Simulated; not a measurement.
# CaSiN: a trial structure relaxed, part 2 of 3

The task: take a trial cell of CaSiN to zero force and stress.

DFT PBE, scalar-relativistic, plane waves, PAW.

## Step 4: A loose first relaxation

Contents of input.yaml:

```yaml
crystal:
  lattice:
    - [4.02387237, 0.0, 0.0]
    - [-2.01193619, 3.4847757, 0.0]
    - [0.0, 0.0, 7.22357695]
  atoms:
    - { symbol: Ca, position: [0.0, 0.0, 0.5] }
    - { symbol: Ca, position: [0.0, 0.0, 0.0] }
    - { symbol: Si, position: [0.33333333, 0.66666667, 0.25] }
    - { symbol: Si, position: [0.66666667, 0.33333333, 0.75] }
    - { symbol: "N", position: [0.66666667, 0.33333333, 0.25] }
    - { symbol: "N", position: [0.33333333, 0.66666667, 0.75] }
basis:
  ecutwfc: 420
kpoints:
  mp_grid: { grid: [6, 6, 4] }
hamiltonian:
  xc: pbe
scf:
  occupations: { method: gaussian, width: 0.1 }
  lower_state_search: "off"
output:
  forces: true
  stress: true
  eigenvalues: true
relax:
  adjacent_minimum: "off"
  f_tol: 0.04
  max_steps: 70
  cell: { stress_tol: 0.4 }
```

Started as:

```bash
> dft run input.yaml --threads 1 --pin off --max-ram 2560MiB --backend cpu --events-out ev --progress --plain --runs-dir out
```

Output:

```text
Warning: RAYON_NUM_THREADS=1 ignored (pool sized by the plan → 1); use --threads N
Engine: dft, x86_64-unknown-linux-gnu
Pseudopotentials: kind: paw
Pseudopotential: Ca, paw, valence charge 10, recommended cutoff 420 eV (normal), Ca.paw
Pseudopotential: Si, paw, valence charge 4, recommended cutoff 420 eV (normal), Si.paw
Pseudopotential: N, paw, valence charge 5, recommended cutoff 420 eV (normal), N.paw
Functional definition: PBE
  parameter kappa = 0.804
  parameter beta = 0.06672455060314922
  exchange = pbe_x(kappa = kappa, mu = beta*pi^2/3)
  correlation = pbe_c(beta = beta)
Crystal: 6 atoms, lattice volume = 101.291 Å³
Basis set: ecut = 420 eV, 2005 PW (Γ), exchange–correlation on 54×54×100 points (8 copies of the dense FFT grid, shifted against one another)
Bands: 25, of which v1, the nominal top of the filled ones, is band 19 counted from 1 (18 counted from 0)
Symmetry: 24 space group operations
Space group: P63/mmc (ITA 194), of the structure as read, at distance tolerance 4.7e-5 Å
k-points: 21 of 144
Non-local potential: Ca, projectors of the file, l = 0: 3, l = 1: 2, l = 2: 2
Non-local potential: Si, projectors of the file, l = 0: 2, l = 1: 2, l = 2: 2
Non-local potential: N, projectors of the file, l = 0: 2, l = 1: 2, l = 2: 1
PAW form: soft (Blöchl's): semilocal exchange-correlation on the pseudo side does not see the compensation charge
PAW one-centre angular grid: Ca, 110 points (default); XC on 64 Gauss nodes
PAW one-centre angular grid: Si, 110 points (default); XC on 64 Gauss nodes
PAW one-centre angular grid: N, 110 points (default); XC on 64 Gauss nodes
Initial density: superposition of atomic densities (neutral atoms: chi_scale 0, normalization atom), corrected by the library's trained network
Initial wavefunctions: pseudopotential atomic-orbital guess
Functional: x = pbe(κ = 0.804, μ = 0.2195149727645171), c = pbe(β = 0.06672455060314922)
SCF iter   1: F=—  HF=-5671.553453 eV  |F-HF|=—  |Δ(HF+E_count)|=         —  Δρ=5.31e-3  dr2=1.68e-2  ethr=1.77e-3  ⟨swp⟩=8.2  Hψ=2848  notcnv=0  defer=1
preconditioner: auto → Resta (q_TF=auto, 2.317 Å⁻¹)  ε∞=6.2  [insulator: Δε(μ)=0.197 eV  Ē_g=7.577 eV  σ=0.100 eV  W_gap=0.67  n_scr=22 (ndim 8)  ℏωp=17.3 eV  f_vac=0.000  D(μ)=2.18/eV (n_scr^D=10)  ε∞_Penn≈6.2]
SCF iter   2: F=—  HF=-5671.551590 eV  |F-HF|=—  |Δ(HF+E_count)|=   1.86e-3  Δρ=2.81e-3  dr2=5.02e-3  ethr=4.41e-5  ⟨swp⟩=1.7  Hψ=768  notcnv=0  defer=1
SCF iter   3: F=—  HF=-5671.550852 eV  |F-HF|=—  |Δ(HF+E_count)|=   7.38e-4  Δρ=3.64e-4  dr2=1.30e-4  ethr=1.32e-5  ⟨swp⟩=2.0  Hψ=593  notcnv=0  defer=1
SCF iter   4: F=—  HF=-5671.550847 eV  |F-HF|=—  |Δ(HF+E_count)|=   5.12e-6  Δρ=1.64e-4  dr2=1.76e-5  ethr=3.43e-7  ⟨swp⟩=2.3  Hψ=744  notcnv=0  defer=1
SCF iter   5: F=—  HF=-5671.550808 eV  |F-HF|=—  |Δ(HF+E_count)|=   3.92e-5  Δρ=1.99e-5  dr2=4.68e-7  ethr=4.64e-8  ⟨swp⟩=2.0  Hψ=693  notcnv=0  defer=1
SCF iter   6: F=-5671.550808 eV  HF=-5671.550808 eV  |F-HF|=5.64e-9  |Δ(HF+E_count)|=   1.44e-7  Δρ=5.26e-6  dr2=3.71e-8  ethr=2.63e-10  ⟨swp⟩=8.9  Hψ=2569  notcnv=0
SCF 1 converged in 6 iterations: F = -5671.550808 eV  dr2 = 3.71e-8
relax step   1: F+E_penalty+E_count = -5671.55080811 eV  Δ(F+E_penalty+E_count) = +0.000e0 eV  max|allowed force component| = 9.869e-16 eV/Å  Δτ_max = 0.0000 Å  P = -4.663 GPa  Ω = 101.291 Å³  (6 SCF iters, dr2 threshold 1.00e-7 eV, accepted)
Crystal: 6 atoms, lattice volume = 99.104 Å³
Basis set: ecut = 420 eV, 1933 PW (Γ), exchange–correlation on 54×54×100 points (8 copies of the dense FFT grid, shifted against one another)
Initial density: handed on by an earlier stage of this run
Initial wavefunctions: those handed on with the density
iter 1 solved again at ethr=9.30e-5 eV; its pass at ethr=3.10e-3 eV (dr2=3.53e-2 eV) is discarded
SCF iter   1: F=—  HF=-5672.373148 eV  |F-HF|=—  |Δ(HF+E_count)|=         —  Δρ=6.34e-3  dr2=3.54e-2  ethr=9.30e-5  ⟨swp⟩=1.0  Hψ=3486  notcnv=0
preconditioner: auto → Kerker (q_TF=auto, 2.325 Å⁻¹)  [metal: Δε(μ)=0.066 eV  Ē_g=13.557 eV  σ=0.100 eV  W_gap=0.33  n_scr=22 (ndim 8)  ℏωp=21.7 eV  f_vac=0.000  D(μ)=3.11/eV (n_scr^D=22)]
SCF iter   2: F=—  HF=-5672.368542 eV  |F-HF|=—  |Δ(HF+E_count)|=   4.61e-3  Δρ=3.07e-3  dr2=8.30e-3  ethr=9.30e-5  ⟨swp⟩=1.0  Hψ=525  notcnv=0
SCF iter   3: F=—  HF=-5672.367537 eV  |F-HF|=—  |Δ(HF+E_count)|=   1.01e-3  Δρ=5.84e-4  dr2=3.64e-4  ethr=2.18e-5  ⟨swp⟩=2.1  Hψ=730  notcnv=0
SCF iter   4: F=—  HF=-5672.367559 eV  |F-HF|=—  |Δ(HF+E_count)|=   2.23e-5  Δρ=1.22e-4  dr2=1.24e-5  ethr=9.58e-7  ⟨swp⟩=2.4  Hψ=736  notcnv=0
iter 5 did not close the SCF: its close was put off for the readings that it lacked (scf_convergence_deferred on its scf_iter line)
SCF iter   5: F=-5672.367565 eV  HF=-5672.367565 eV  |F-HF|=2.35e-7  |Δ(HF+E_count)|=   5.97e-6  Δρ=2.41e-5  dr2=5.07e-7  ethr=3.25e-8  ⟨swp⟩=2.2  Hψ=759  notcnv=0
SCF iter   6: F=-5672.367565 eV  HF=-5672.367565 eV  |F-HF|=1.36e-8  |Δ(HF+E_count)|=   3.30e-7  Δρ=4.89e-6  dr2=2.16e-8  ethr=1.34e-9  ⟨swp⟩=3.1  Hψ=2136  notcnv=0
SCF 2 converged in 6 iterations: F = -5672.367565 eV  dr2 = 2.16e-8
relax step   2: F+E_penalty+E_count = -5672.36756515 eV  Δ(F+E_penalty+E_count) = -8.168e-1 eV  max|allowed force component| = 9.622e-16 eV/Å  Δτ_max = 0.0000 Å  P = -3.413 GPa  Ω = 99.104 Å³  energy of the carried Pulay correction = +1.622e-3 eV  (6 SCF iters, dr2 threshold 6.00e-7 eV, accepted)
Crystal: 6 atoms, lattice volume = 94.048 Å³
Basis set: ecut = 420 eV, 1839 PW (Γ), exchange–correlation on 54×54×100 points (8 copies of the dense FFT grid, shifted against one another)
iter 1 solved again at ethr=1.59e-4 eV; its pass at ethr=3.10e-3 eV (dr2=6.04e-2 eV) is discarded
SCF iter   1: F=—  HF=-5673.021105 eV  |F-HF|=—  |Δ(HF+E_count)|=         —  Δρ=7.89e-3  dr2=6.05e-2  ethr=1.59e-4  ⟨swp⟩=1.0  Hψ=3474  notcnv=0
preconditioner: auto → Kerker (q_TF=auto, 2.346 Å⁻¹)  [metal: Δε(μ)=0.047 eV  Ē_g=13.951 eV  σ=0.100 eV  W_gap=0.26  n_scr=22 (ndim 8)  ℏωp=22.3 eV  f_vac=0.000  D(μ)=5.34/eV (n_scr^D=50)]
SCF iter   2: F=—  HF=-5673.011123 eV  |F-HF|=—  |Δ(HF+E_count)|=   9.98e-3  Δρ=4.38e-3  dr2=2.19e-2  ethr=1.59e-4  ⟨swp⟩=1.0  Hψ=525  notcnv=0
SCF iter   3: F=—  HF=-5673.005688 eV  |F-HF|=—  |Δ(HF+E_count)|=   5.43e-3  Δρ=7.40e-4  dr2=7.73e-4  ethr=5.76e-5  ⟨swp⟩=2.7  Hψ=770  notcnv=0
SCF iter   4: F=—  HF=-5673.005614 eV  |F-HF|=—  |Δ(HF+E_count)|=   7.46e-5  Δρ=2.21e-4  dr2=3.89e-5  ethr=2.03e-6  ⟨swp⟩=2.8  Hψ=862  notcnv=0
SCF iter   5: F=—  HF=-5673.005896 eV  |F-HF|=—  |Δ(HF+E_count)|=   2.82e-4  Δρ=4.12e-5  dr2=1.88e-6  ethr=1.02e-7  ⟨swp⟩=2.5  Hψ=836  notcnv=0
SCF iter   6: F=-5673.005896 eV  HF=-5673.005896 eV  |F-HF|=3.50e-8  |Δ(HF+E_count)|=   5.42e-7  Δρ=1.12e-5  dr2=1.29e-7  ethr=1.58e-9  ⟨swp⟩=6.9  Hψ=2585  notcnv=0
SCF 3 converged in 6 iterations: F = -5673.005896 eV  dr2 = 1.29e-7
relax step   3: F+E_penalty+E_count = -5673.00589632 eV  Δ(F+E_penalty+E_count) = -6.383e-1 eV  max|allowed force component| = 6.846e-16 eV/Å  Δτ_max = 0.0000 Å  P = +0.050 GPa  Ω = 94.048 Å³  energy of the carried Pulay correction = +6.570e-3 eV  (6 SCF iters, dr2 threshold 6.00e-7 eV, accepted)
[... from here on, the SCF cycles and remarks between the steps are left out ...]
relax step   4: F+E_penalty+E_count = -5673.26523551 eV  Δ(F+E_penalty+E_count) = -2.593e-1 eV  max|allowed force component| = 6.908e-16 eV/Å  Δτ_max = 0.0000 Å  P = -0.529 GPa  Ω = 93.689 Å³  energy of the carried Pulay correction = +6.248e-3 eV  (6 SCF iters, dr2 threshold 6.00e-7 eV, accepted)
relax step   5: F+E_penalty+E_count = -5673.37435630 eV  Δ(F+E_penalty+E_count) = -1.091e-1 eV  max|allowed force component| = 7.895e-16 eV/Å  Δτ_max = 0.0000 Å  P = +1.387 GPa  Ω = 90.715 Å³  energy of the carried Pulay correction = +9.024e-3 eV  (6 SCF iters, dr2 threshold 6.00e-7 eV, accepted)
relax step   6: F+E_penalty+E_count = -5673.37779336 eV  Δ(F+E_penalty+E_count) = -3.437e-3 eV  max|allowed force component| = 7.895e-16 eV/Å  Δτ_max = 0.0000 Å  P = -0.399 GPa  Ω = 92.663 Å³  energy of the carried Pulay correction = +6.605e-3 eV  (6 SCF iters, dr2 threshold 6.00e-7 eV, accepted)
relax step   7: F+E_penalty+E_count = -5673.37892892 eV  Δ(F+E_penalty+E_count) = -1.136e-3 eV  max|allowed force component| = 5.304e-16 eV/Å  Δτ_max = 0.0000 Å  P = +0.011 GPa  Ω = 92.206 Å³  energy of the carried Pulay correction = +7.180e-3 eV  (6 SCF iters, dr2 threshold 5.31e-7 eV, accepted)
relax step   8: F+E_penalty+E_count = -5673.44710522 eV  Δ(F+E_penalty+E_count) = -6.818e-2 eV  max|allowed force component| = 7.031e-16 eV/Å  Δτ_max = 0.0000 Å  P = +0.641 GPa  Ω = 92.206 Å³  stress off target by 2.04e0 GPa  SCF on the basis re-selected at this cell (its energy is not comparable with the rows above)  (6 SCF iters)
relax step   9: F+E_penalty+E_count = -5673.45739759 eV  Δ(F+E_penalty+E_count) = -1.029e-2 eV  max|allowed force component| = 1.326e-15 eV/Å  Δτ_max = 0.0000 Å  P = +0.153 GPa  Ω = 92.728 Å³  energy of the carried Pulay correction = -7.678e-4 eV  (6 SCF iters, dr2 threshold 6.00e-7 eV, accepted)
relax step  10: F+E_penalty+E_count = -5673.45805336 eV  Δ(F+E_penalty+E_count) = -6.558e-4 eV  max|allowed force component| = 1.116e-15 eV/Å  Δτ_max = 0.0000 Å  P = +0.014 GPa  Ω = 92.881 Å³  energy of the carried Pulay correction = -1.003e-3 eV  (6 SCF iters, dr2 threshold 6.00e-7 eV, accepted)
iter 1 solved again at ethr=2.63e-7 eV; its pass at ethr=3.10e-3 eV (dr2=9.98e-5 eV) is discarded
SCF iter   1: F=—  HF=-5673.459577 eV  |F-HF|=—  |Δ(HF+E_count)|=         —  Δρ=8.27e-5  dr2=7.27e-7  ethr=2.63e-7  ⟨swp⟩=3.0  Hψ=4072  notcnv=0
preconditioner: auto → Kerker (q_TF=auto, 2.351 Å⁻¹)  [metal: Δε(μ)=0.052 eV  Ē_g=14.252 eV  σ=0.100 eV  W_gap=0.29  n_scr=24 (ndim 8)  ℏωp=22.5 eV  f_vac=0.000  D(μ)=5.89/eV (n_scr^D=50)]
SCF iter   2: F=—  HF=-5673.459555 eV  |F-HF|=—  |Δ(HF+E_count)|=   2.19e-5  Δρ=4.28e-5  dr2=1.54e-7  ethr=1.91e-9  ⟨swp⟩=2.0  Hψ=763  notcnv=0
iter 3 did not close the SCF: its close was put off for the readings that it lacked (scf_convergence_deferred on its scf_iter line)
SCF iter   3: F=-5673.459556 eV  HF=-5673.459556 eV  |F-HF|=2.79e-8  |Δ(HF+E_count)|=   1.52e-6  Δρ=5.59e-6  dr2=2.89e-9  ethr=4.05e-10  ⟨swp⟩=2.0  Hψ=758  notcnv=0
iter 4 did not close the SCF: its close was put off for the readings that it lacked (scf_convergence_deferred on its scf_iter line)
SCF iter   4: F=-5673.459556 eV  HF=-5673.459556 eV  |F-HF|=6.09e-11  |Δ(HF+E_count)|=   2.89e-8  Δρ=3.76e-7  dr2=6.30e-11  ethr=7.60e-12  ⟨swp⟩=2.0  Hψ=758  notcnv=0
iter 5 did not close the SCF: its close was put off for the readings that it lacked (scf_convergence_deferred on its scf_iter line)
SCF iter   5: F=-5673.459556 eV  HF=-5673.459556 eV  |F-HF|=1.82e-12  |Δ(HF+E_count)|=  7.46e-11  Δρ=4.03e-8  dr2=2.28e-12  ethr=1.00e-12  ⟨swp⟩=1.0  Hψ=525  notcnv=0
SCF iter   6: F=-5673.459556 eV  HF=-5673.459556 eV  |F-HF|=0.00e0  |Δ(HF+E_count)|=  1.82e-12  Δρ=1.03e-8  dr2=1.50e-13  ethr=1.00e-12  ⟨swp⟩=2.4  Hψ=1347  notcnv=0
SCF 11 converged in 6 iterations: F = -5673.459556 eV  dr2 = 1.50e-13
relax step  11: F+E_penalty+E_count = -5673.45955616 eV  Δ(F+E_penalty+E_count) = -1.503e-3 eV  max|allowed force component| = 8.882e-16 eV/Å  Δτ_max = 0.0000 Å  P = +0.035 GPa  Ω = 92.881 Å³  stress off target by 1.13e-1 GPa  SCF on the basis re-selected at this cell (its energy is not comparable with the rows above)  (6 SCF iters)
basis re-selected at this cell: Δ(F+E_penalty+E_count) = -1.503e-3 eV, ΔP = +0.022 GPa vs the last step (what re-selecting the basis moved, of the pressure what is left beyond the Pulay correction that the steps carried, after the strain that the cell walked since its last selection, with what the two solves' SCF thresholds leave and, on support functions, any second-order correction that the steps lacked; it is no measure of the basis error at this ecutwfc). This SCF's stress stands 1.13e-1 GPa from its target on what of the cell is left free (relax.cell.stress_tol is 4.00e-1 GPa) and its largest allowed force component is 8.88e-16 eV/Å (relax.f_tol is 4.00e-2 eV/Å): within both
SCF converged after 6 iterations
Free energy (F): -5673.459556 eV
Harris-Foulkes:  -5673.459556 eV  (|F-HF|=0.00e0)
Internal energy: -5673.430129 eV  (E = F + TS)
E sigma→0 (E₀):  -5673.444843 eV
Entropy (-TS):   -0.029427 eV (-4.905 meV/atom)
Fermi energy:    9.701829 eV
--- Per-component energies (eV) ---
  E_band       = -195.613024
  E_kinetic    = 898.702254
  E_local      = -1725.292356  (includes V_loc(G=0)·N_el)
  E_nonlocal   = 270.315250
  E_hartree    = 561.127334
  E_xc         = -507.665347
  E_vxc        = -592.205074  (∫ρ·V_xc dr)
  E_paw        = -2994.114005  (= ΣΔE_a)
  E_vpaw       = -169.387941  (= ΣTr[D̂ρ^β])
  E_aug_tail   = 0.000170  (compensation charges beyond the density's cutoff)
  E_ewald      = -2176.503431
  E_smearing   = -0.029427  (= −TS)
  E_closure    = 0.000000  (closes the sum)
  Σ components = -5673.459556   (vs F -5673.459556, Δ=0.00e0)
--- Forces (eV/Å), atoms counted from 1 ---
  atom   1  Ca     0.00000000    -0.00000000     0.00000000
  atom   2  Ca     0.00000000     0.00000000    -0.00000000
  atom   3  Si     0.00000000     0.00000000     0.00000000
  atom   4  Si    -0.00000000    -0.00000000    -0.00000000
  atom   5  N     -0.00000000    -0.00000000    -0.00000000
  atom   6  N      0.00000000     0.00000000     0.00000000
  max |Σ_I F_I| component: 1.48e-16 eV/Å
--- Stress (GPa, compression-positive) ---
       -0.003588       0.000000       0.000000
        0.000000      -0.003588      -0.000000
        0.000000      -0.000000       0.113151
  P = ⅓ Tr σ = 0.0353 GPa (0.353 kbar)
--- Band table (eV; the first three rows and the last of 21) ---
  k-point 0: bands = ["-31.0183", "-31.0165", "-12.2987", "-12.1853", "-11.8835", "-11.8835", "-11.8808", "-11.8808", "-6.7596", "-6.4649", "3.4467", "5.0313", "5.2843", "5.2843", "5.3750", "5.3750", "5.8302", "6.8307", "9.6330", "10.5638", "11.6412", "11.6412", "12.6531", "12.7801", "12.7801"]
  k-point 1: bands = ["-31.0181", "-31.0168", "-12.2826", "-12.2025", "-11.8831", "-11.8831", "-11.8812", "-11.8812", "-6.7169", "-6.5086", "3.6009", "4.6164", "5.2972", "5.2972", "5.3615", "5.3615", "6.1663", "6.7670", "9.7637", "10.4261", "11.7546", "11.7546", "12.5356", "12.5356", "12.6865"]
  k-point 2: bands = ["-31.0174", "-31.0174", "-12.2430", "-12.2430", "-11.8821", "-11.8821", "-11.8821", "-11.8821", "-6.6132", "-6.6132", "4.0274", "4.0274", "5.3291", "5.3291", "5.3291", "5.3291", "6.5536", "6.5536", "10.0913", "10.0913", "12.0801", "12.0801", "12.0801", "12.0801", "12.8344"]
  k-point 20: bands = ["-30.9682", "-30.9682", "-12.1449", "-12.1449", "-12.1414", "-12.1414", "-12.1225", "-12.1225", "-5.4096", "-5.4096", "0.7778", "0.7778", "2.7639", "2.7639", "6.0832", "6.0832", "8.2967", "8.2967", "10.6386", "10.6386", "12.4211", "12.4211", "12.7818", "12.7818", "14.2417"]
--- Relaxed structure (9 steps of the walk, 9 accepted, 2 SCFs on fresh bases) ---
  F+E_penalty+E_count = -5673.45955616 eV   max|allowed force component| = 8.882e-16 eV/Å   (the final SCF, on the basis selected at the relaxed cell)
  cell:  # Å, volume = 92.8812 Å³
    - [3.486104467570981, 2.5009533590817226e-9, 6.556232579150853e-18]
    - [-1.7430522359513794, 3.019055027912418, -3.278116293648765e-18]
    - [1.1769620440735989e-17, -6.864309365466636e-33, 8.825035270959166]
  atoms:
    - { symbol: Ca, position: [1.3481509610710651e-33, 7.675956945657532e-37, 0.49999999999999994] }
    - { symbol: Ca, position: [1.1774901795223539e-33, -3.4925654861935915e-34, -6.502266111701965e-35] }
    - { symbol: Si, position: [0.33333333333333326, 0.6666666666666665, 0.24999999999999997] }
    - { symbol: Si, position: [0.6666666666666666, 0.3333333333333333, 0.7499999999999999] }
    - { symbol: N, position: [0.6666666666666666, 0.3333333333333333, 0.24999999999999997] }
    - { symbol: N, position: [0.33333333333333326, 0.6666666666666665, 0.7499999999999999] }
```

Wall time 22 s (1 thread of Intel Xeon Platinum 8488C (Sapphire Rapids), shared host); peak memory 0.44 GiB.

Relaxation path:

| step | energy from step 1 (eV/cell) | largest force component (eV/Å) | pressure (GPa) | volume (Å³) |
| --- | --- | --- | --- | --- |
| 1 | 0.0000 | 0.0000 | -4.66 | 101.29 |
| 2 | -0.8168 | 0.0000 | -3.41 | 99.10 |
| 3 | -1.4551 | 0.0000 | 0.05 | 94.05 |
| 4 | -1.7144 | 0.0000 | -0.53 | 93.69 |
| 5 | -1.8235 | 0.0000 | 1.39 | 90.71 |
| 6 | -1.8270 | 0.0000 | -0.40 | 92.66 |
| 7 | -1.8281 | 0.0000 | 0.01 | 92.21 |
| 8 | -1.8963 | 0.0000 | 0.64 | 92.21 |
| 9 | -1.9066 | 0.0000 | 0.15 | 92.73 |
| 10 | -1.9072 | 0.0000 | 0.01 | 92.88 |
| 11 | -1.9087 | 0.0000 | 0.04 | 92.88 |

Step 1 is the start. Steps 8, 11 each repeat the geometry before them on a plane-wave basis chosen anew, so the energy can jump there without any move.

|  | before | after | change |
| --- | --- | --- | --- |
| a (Å) | 4.024 | 3.486 | -13.4 % |
| b (Å) | 4.024 | 3.486 | -13.4 % |
| c (Å) | 7.224 | 8.825 | +22.2 % |
| volume (Å³/atom) | 16.88 | 15.48 | -8.3 % |
| shortest distance (Å) | 2.323 | 2.013 | -13.4 % |
| space group (0.01 Å) | P6_3/mmc | P6_3/mmc | same |

The run keeps the 24 symmetry operations of the start, so it could not have lowered the symmetry.

## Step 5: Spin check on a coarse mesh

Contents of input.yaml:

```yaml
crystal:
  lattice:
    - [3.4861044676, 0.0, 0.0]
    - [-1.7430522338, 3.0190550292, 0.0]
    - [0.0, 0.0, 8.825035271]
  atoms:
    - { symbol: Ca, position: [0.0, 0.0, 0.5] }
    - { symbol: Ca, position: [0.0, 0.0, 0.0] }
    - { symbol: Si, position: [0.3333333333, 0.6666666667, 0.25] }
    - { symbol: Si, position: [0.6666666667, 0.3333333333, 0.75] }
    - { symbol: "N", position: [0.6666666667, 0.3333333333, 0.25], spin: 1.0 }
    - { symbol: "N", position: [0.3333333333, 0.6666666667, 0.75], spin: 1.0 }
basis:
  ecutwfc: 420
kpoints:
  mp_grid: { grid: [6, 6, 2] }
hamiltonian:
  xc: pbe
scf:
  occupations: { method: gaussian, width: 0.1 }
  lower_state_search: "off"
output:
  forces: true
  stress: true
  eigenvalues: true
  populations: true
magnetization:
  spin_polarized: true
```

Started as:

```bash
> dft run input.yaml --threads 1 --pin off --max-ram 2560MiB --backend cpu --events-out ev --progress --plain --runs-dir out
```

Output (excerpt; [...] marks lines left out):

```text
[...]
SCF converged after 18 iterations
Magnetization: 0.1329 μB (19.0665 up, 18.9335 down)
Absolute magnetization: 0.1330 μB (∫|ρ↑−ρ↓|, with the PAW one-centre terms)
Spin contamination: 0.0000 ħ² per cell (⟨S²⟩ above its minimum at these occupations)
[...]
       -0.000000       0.000000       0.222149
  P = ⅓ Tr σ = -0.0744 GPa (-0.744 kbar)
--- Band table (eV; the first three rows and the last of 28) ---
[... band rows left out ...]
[...]
--- Löwdin populations: 6 sites ---
  site symbol       q [e]    m [muB]
     0     Ca      8.4244     0.0036
     1     Ca      8.4244     0.0036
     2     Si      4.0819     0.0282
     3     Si      4.0819     0.0282
     4      N      5.9254     0.0247
     5      N      5.9254     0.0247
  spilling = 0.029911 (of n_electrons = 38.000000)
```

Run time: 6 s. Hardware: 1 thread of Intel Xeon Platinum 8488C (Sapphire Rapids), shared host; peak memory 0.43 GiB.

Site by site:

```tsv
atom	moment in the atom's sphere (μB)	Löwdin electrons
Ca1	0.01	8.42
Ca2	0.01	8.42
Si3	0.01	4.08
Si4	0.01	4.08
N5	0.02	5.93
N6	0.02	5.93
```

The Löwdin counts miss 1.14 of the 38 electrons, which the atomic orbitals do not span, so they are no charges.

The same cell is solved with trial moments on N. The largest site moment that stays is 0.02 μB and the cell's total 0.13 μB. The workflow keeps spin only above 0.25 μB on a site, so the next run goes without spin.

[end of part 2 of 3]
